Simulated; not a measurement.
# AlBH6Si2: single points with varied inputs

How do the results and run time of AlBH6Si2 respond when the settings are drawn wide?

Computed with an electronic-structure code, Gaussian basis. Level: the settings change from run to run.

## Step 1: The geometry

The structure was relaxed beforehand with PBE0-D4 in a triple-zeta def2 set.

10 atoms, charge 0, spin multiplicity 1.

Atoms are counted from 1 here; the program's logs count them from 0.

Bond lengths: Si1–Al2 2.451 Å, Si1–H5 1.489 Å, Si1–H6 1.489 Å, Si1–H7 1.489 Å, Al2–B3 2.009 Å, Al2–Si4 2.440 Å, B3–Si4 1.851 Å, B3–H8 1.185 Å, Si4–H9 1.564 Å, Si4–H10 1.489 Å. Angles: Al2–Si1–H5 110.4°, Al2–Si1–H6 110.5°, Al2–Si1–H7 110.5°, H5–Si1–H6 108.4°, H5–Si1–H7 108.4°, H6–Si1–H7 108.5°, Si1–Al2–B3 174.7°, Si1–Al2–Si4 137.3°, B3–Al2–Si4 48.0°, Al2–B3–Si4 78.3°, Al2–B3–H8 143.3°, Si4–B3–H8 138.4°, Al2–Si4–B3 53.7°, Al2–Si4–H9 51.0°, Al2–Si4–H10 153.5°, B3–Si4–H9 104.7°, B3–Si4–H10 152.8°, H9–Si4–H10 102.5°.

## Step 2: B3LYP5/aug-cc-pVDZ

Set apart from the defaults: multiplicity 3, restricted open-shell orbitals.

Input file in.yaml:

```yaml
crystal:
  periodic: [false, false, false]
  atoms:
    - {symbol: Si, position_ang: [-1.545441, 1.289548, -1.101271]}
    - {symbol: Al, position_ang: [-0.171365, -0.524462, -0.191143]}
    - {symbol: B, position_ang: [0.846815, -2.129050, 0.461618]}
    - {symbol: Si, position_ang: [1.747771, -0.745671, 1.299406]}
    - {symbol: H, position_ang: [-2.598813, 0.742782, -1.999992]}
    - {symbol: H, position_ang: [-2.209849, 2.043081, -0.002540]}
    - {symbol: H, position_ang: [-0.706098, 2.238531, -1.883287]}
    - {symbol: H, position_ang: [0.901541, -3.310510, 0.395526]}
    - {symbol: H, position_ang: [1.005216, 0.550451, 0.836012]}
    - {symbol: H, position_ang: [2.813321, -0.205900, 2.188672]}
basis:
  gaussian: {orbitals: aug-cc-pVDZ}
magnetization: {spin_polarized: false, initial_magnetization: 2}
hamiltonian: {xc: {name: B3LYP5}}
output: {forces: true}
```

On the command line:

```console
dft run in.yaml --threads 2 --pin off --events-out ev --progress --plain --max-ram 4352MiB
```

The program printed:

```text
Functional definition: B3LYP5
  name "B3LYP5"
  cite "Stephens, Devlin, Chabalowski & Frisch, J. Phys. Chem. 98, 11623 (1994) doi:10.1021/j100096a001"
  cite "Becke, Phys. Rev. A 38, 3098 (1988) doi:10.1103/PhysRevA.38.3098"
  cite "Lee, Yang & Parr, Phys. Rev. B 37, 785 (1988) doi:10.1103/PhysRevB.37.785"
  cite "Vosko, Wilk & Nusair, Can. J. Phys. 58, 1200 (1980) doi:10.1139/p80-159"
  parameter a0 = 0.2
  parameter ax = 0.72
  parameter ac = 0.81
  exchange = (1 - a0 - ax)*slater_x + ax*b88_x + a0*exact_x
  correlation = (1 - ac)*vwn5_c + ac*lyp_c
1561 factors; integrals over basis functions are off by at most 8.9e-4 eV
mean field evaluation 1: about -23110.6397 eV, gradient 4.0e1 eV
mean field evaluation 2: about -23110.6709 eV, gradient 4.0e1 eV
mean field evaluation 4: about -23117.2168 eV, gradient 9.8e0 eV
mean field evaluation 8: about -23117.7323 eV, gradient 4.4e-1 eV
mean field evaluation 16: about -23117.7352 eV, gradient 3.0e-3 eV
mean field evaluation 32: about -23117.6565 eV, gradient 9.3e-1 eV
mean field evaluation 64: about -23116.7803 eV, gradient 9.9e-1 eV
mean field -23117.73517744 eV, -849.5610980072 hartree, gradient 5.7e-6 eV, S^2 2.000000; 6 other end points of the search recorded, 0 dependent functions left out
the calculation of the forces begins
reference -23117.73559401 eV, -849.5611133159 hartree; 27, 25 occupied and 131, 133 virtual orbitals, 1561 factors
Total energy: -23117.73559401 eV, -849.5611133159 hartree
Atom 0 at    -1.545441     1.289548    -1.101271 Å, force     0.143824    -0.277539     0.087938 eV/Å
Atom 1 at    -0.171365    -0.524462    -0.191143 Å, force    -1.940623     0.077422    -1.525099 eV/Å
Atom 2 at     0.846815    -2.129050     0.461618 Å, force    -1.153880    -1.410126    -1.038232 eV/Å
Atom 3 at     1.747771    -0.745671     1.299406 Å, force     2.933363     1.470668     2.447133 eV/Å
Atom 4 at    -2.598813     0.742782    -1.999992 Å, force    -0.086535    -0.073229    -0.076447 eV/Å
Atom 5 at    -2.209849     2.043081    -0.002540 Å, force    -0.078032     0.147293     0.103118 eV/Å
Atom 6 at    -0.706098     2.238531    -1.883287 Å, force     0.068176     0.163222    -0.078079 eV/Å
Atom 7 at     0.901541    -3.310510     0.395526 Å, force     0.014072    -0.050792     0.005719 eV/Å
Atom 8 at     1.005216     0.550451     0.836012 Å, force     0.052247    -0.005651     0.040402 eV/Å
Atom 9 at     2.813321    -0.205900     2.188672 Å, force     0.047388    -0.041267     0.033546 eV/Å
Dipole moment:     0.067741     0.128216     0.065587 e Å
```

It took 17 s on 2 threads of Arm Neoverse V2, shared host; peak memory 0.57 GiB.

Largest force 4.093 eV/Å, dipole 0.76 D.

## Step 3: RPA/def2-SVPD

Options: the search for lower states set to off.

Edit in.yaml of step 2 so:

```diff
@@ -14,5 +14,5 @@
 basis:
-  gaussian: {orbitals: aug-cc-pVDZ}
-magnetization: {spin_polarized: false, initial_magnetization: 2}
-hamiltonian: {xc: {name: B3LYP5}}
-output: {forces: true}
+  gaussian: {orbitals: def2-SVPD}
+hamiltonian: {xc: {name: PBE}}
+correlation: {method: rpa}
+scf: {lower_state_search: off}
```

The command is unchanged.

The program printed:

```text
Functional definition: PBE
  name "PBE"
  cite "Perdew, Burke & Ernzerhof, Phys. Rev. Lett. 77, 3865 (1996) doi:10.1103/PhysRevLett.77.3865"
  parent pbe
  parameter kappa = 0.804
  parameter beta = 0.06672455060314922
  exchange = pbe_x(kappa = kappa, mu = beta*pi^2/3)
  correlation = pbe_c(beta = beta)
these checks for a lower state are left out or cut short: stability, starts, cluster_reference, orbital_swaps, neighbouring_geometries, increment
1346 factors; integrals over basis functions are off by at most 1.0e-3 eV
mean field evaluation 1: about -23093.1712 eV, gradient 5.2e1 eV
mean field evaluation 2: about -23093.1686 eV, gradient 5.2e1 eV
mean field evaluation 4: about -23098.1434 eV, gradient 3.2e1 eV
mean field evaluation 8: about -23103.3990 eV, gradient 1.1e0 eV
mean field evaluation 16: about -23103.4041 eV, gradient 1.5e-4 eV
mean field -23103.40413373 eV, -849.0344418647 hartree, gradient 5.7e-6 eV, S^2 0.000000; 0 other end points of the search recorded, 0 dependent functions left out
16 core orbitals not correlated: weight in the atoms' cores, before any rotation towards them, 1.000 or more for the frozen orbitals, at most 0.000 for the correlated occupied ones
reference -23062.98268321 eV, -847.5489809567 hartree; 10, 10 occupied and 114, 114 virtual orbitals, 1346 factors
Total energy: -23082.76186492 eV, -848.2758524777 hartree
Checks for a lower state left out: stability, starts, cluster_reference, orbital_swaps, neighbouring_geometries, increment
```

It took 2.2 s on 2 threads of Arm Neoverse V2, shared host.

## Step 4: r2SCAN50/pcseg-2

Options: charge -1, multiplicity 2, restricted open-shell orbitals, D3(BJ) dispersion.

Edit in.yaml of step 3 so:

```diff
@@ -14,5 +14,5 @@
 basis:
-  gaussian: {orbitals: def2-SVPD}
-hamiltonian: {xc: {name: PBE}}
-correlation: {method: rpa}
-scf: {lower_state_search: off}
+  gaussian: {orbitals: pcseg-2}
+total_charge: -1
+magnetization: {spin_polarized: false, initial_magnetization: 1}
+hamiltonian: {xc: {name: r2SCAN50}, dispersion: d3bj}
```

The command is unchanged.

The program printed:

```text
Warning: the engine holds no damping parameters fitted to this dispersion correction and functional, so the run takes those fitted to r2scan50 beside the three-body term, which d3bj leaves out (hamiltonian.dispersion, under Limitations)
Functional definition: r2SCAN50
  name "r2SCAN50"
  cite "Bursch, Neugebauer, Ehlert & Grimme, J. Chem. Phys. 156, 134105 (2022) doi:10.1063/5.0086040"
  cite "Furness, Kaplan, Ning, Perdew & Sun, J. Phys. Chem. Lett. 11, 8208 (2020) doi:10.1021/acs.jpclett.0c02405"
  cite "Furness, Kaplan, Ning, Perdew & Sun, J. Phys. Chem. Lett. 11, 9248 (2020) doi:10.1021/acs.jpclett.0c03077"
  parent r2scan
  parameter a = 0.5
  parameter k0 = 0.174
  parameter k1 = 0.065
  parameter a1 = 4.9479
  exchange = (1 - a)*r2scan_x(k0 = k0, k1 = k1, a1 = a1) + a*exact_x
  correlation = r2scan_c
1448 factors; their error is unknown
mean field evaluation 1: about -23116.7934 eV, gradient 3.3e1 eV
mean field evaluation 2: about -23109.9250 eV, gradient 5.0e1 eV
mean field evaluation 4: about -23121.5251 eV, gradient 4.3e0 eV
mean field evaluation 8: about -23121.6557 eV, gradient 1.1e-1 eV
mean field evaluation 16: about -23121.8819 eV, gradient 1.1e-3 eV
mean field evaluation 32: about -23121.5681 eV, gradient 3.0e0 eV
mean field -23121.88191005 eV, -849.7134876199 hartree, gradient 1.8e-5 eV, S^2 0.750000; 8 other end points of the search recorded, 0 dependent functions left out
reference -23121.88192527 eV, -849.7134881792 hartree; 27, 26 occupied and 189, 190 virtual orbitals, 1448 factors
Total energy: -23121.97066923 eV, -849.7167494594 hartree
```

It took 27 s on 2 threads of Arm Neoverse V2, shared host; peak memory 0.95 GiB.

## Step 5: PBE0-DH/6-31G

Set apart from the defaults: atoms shaken by 0.08 Å, a grid of angular degree 11.

Input file in.yaml:

```yaml
crystal:
  periodic: [false, false, false]
  atoms:
    - {symbol: Si, position_ang: [-1.545495, 1.309161, -1.154515]}
    - {symbol: Al, position_ang: [-0.188640, -0.455153, -0.090622]}
    - {symbol: B, position_ang: [0.938115, -2.183715, 0.437352]}
    - {symbol: Si, position_ang: [1.747463, -0.611844, 1.305723]}
    - {symbol: H, position_ang: [-2.592629, 0.620524, -2.063800]}
    - {symbol: H, position_ang: [-2.235376, 2.012532, 0.090844]}
    - {symbol: H, position_ang: [-0.767329, 2.155759, -2.046688]}
    - {symbol: H, position_ang: [0.990620, -3.307437, 0.365933]}
    - {symbol: H, position_ang: [0.753971, 0.539826, 0.735545]}
    - {symbol: H, position_ang: [2.829928, -0.098231, 2.148869]}
basis:
  gaussian: {orbitals: 6-31G, final_grid: {core_spheres: 5, valence_spheres: 4, degree: 11}}
hamiltonian: {xc: {name: PBE0-DH}}
output: {forces: true}
```

Launched as before.

The program printed:

```text
Functional definition: PBE0-DH
  name "PBE0-DH"
  cite "Brémond & Adamo, J. Chem. Phys. 135, 024106 (2011) doi:10.1063/1.3604569"
  cite "Perdew, Burke & Ernzerhof, Phys. Rev. Lett. 77, 3865 (1996) doi:10.1103/PhysRevLett.77.3865"
  parameter a = 1/2
  parameter c = 1/8
  exchange = (1 - a)*pbe_x + a*exact_x
  correlation = (1 - c)*pbe_c + c*(mp2_os + mp2_ss)
736 factors; integrals over basis functions are off by at most 2.0e-4 eV
mean field evaluation 1: about -23103.2543 eV, gradient 2.0e1 eV
mean field evaluation 2: about -23103.5116 eV, gradient 2.0e1 eV
mean field evaluation 4: about -23105.1670 eV, gradient 1.7e0 eV
mean field evaluation 8: about -23105.1885 eV, gradient 2.0e-1 eV
mean field evaluation 16: about -23105.1889 eV, gradient 2.9e-5 eV
mean field -23105.18888926 eV, -849.1000304209 hartree, gradient 6.8e-6 eV, S^2 0.000000; 0 other end points of the search recorded, 0 dependent functions left out
16 core orbitals not correlated: weight in the atoms' cores, before any rotation towards them, 1.000 or more for the frozen orbitals, at most 0.000 for the correlated occupied ones
reference -23105.18890630 eV, -849.1000310469 hartree; 10, 10 occupied and 34, 34 virtual orbitals, 736 factors
second order -7.72426236 eV of doubles, -0.00000000 eV of singles
the calculation of the forces begins
Total energy: -23106.15443909 eV, -849.1355137226 hartree
Atom 0 at    -1.545495     1.309161    -1.154515 Å, force    -1.340206    -0.965878     1.101803 eV/Å
Atom 1 at    -0.188640    -0.455153    -0.090622 Å, force    -1.734364    -1.928643    -1.928814 eV/Å
Atom 2 at     0.938115    -2.183715     0.437352 Å, force    -0.386716     3.987209     0.476697 eV/Å
Atom 3 at     1.747463    -0.611844     1.305723 Å, force     0.086189    -2.233564    -0.220922 eV/Å
Atom 4 at    -2.592629     0.620524    -2.063800 Å, force     0.340663     0.398508     0.571569 eV/Å
Atom 5 at    -2.235376     2.012532     0.090844 Å, force     0.432924    -0.243925    -1.243103 eV/Å
Atom 6 at    -0.767329     2.155759    -2.046688 Å, force     0.456013     0.733000    -0.264290 eV/Å
Atom 7 at     0.990620    -3.307437     0.365933 Å, force     0.260093    -1.572007    -0.043157 eV/Å
Atom 8 at     0.753971     0.539826     0.735545 Å, force     1.656115     1.131158     1.305079 eV/Å
Atom 9 at     2.829928    -0.098231     2.148869 Å, force     0.229291     0.694141     0.245138 eV/Å
Dipole moment:    -0.012885     0.358742     0.017347 e Å
```

It took 1.4 s on 2 threads of Arm Neoverse V2, shared host.

Largest force 4.034 eV/Å, dipole 1.73 D.

(Continued in part 2 of 2.)
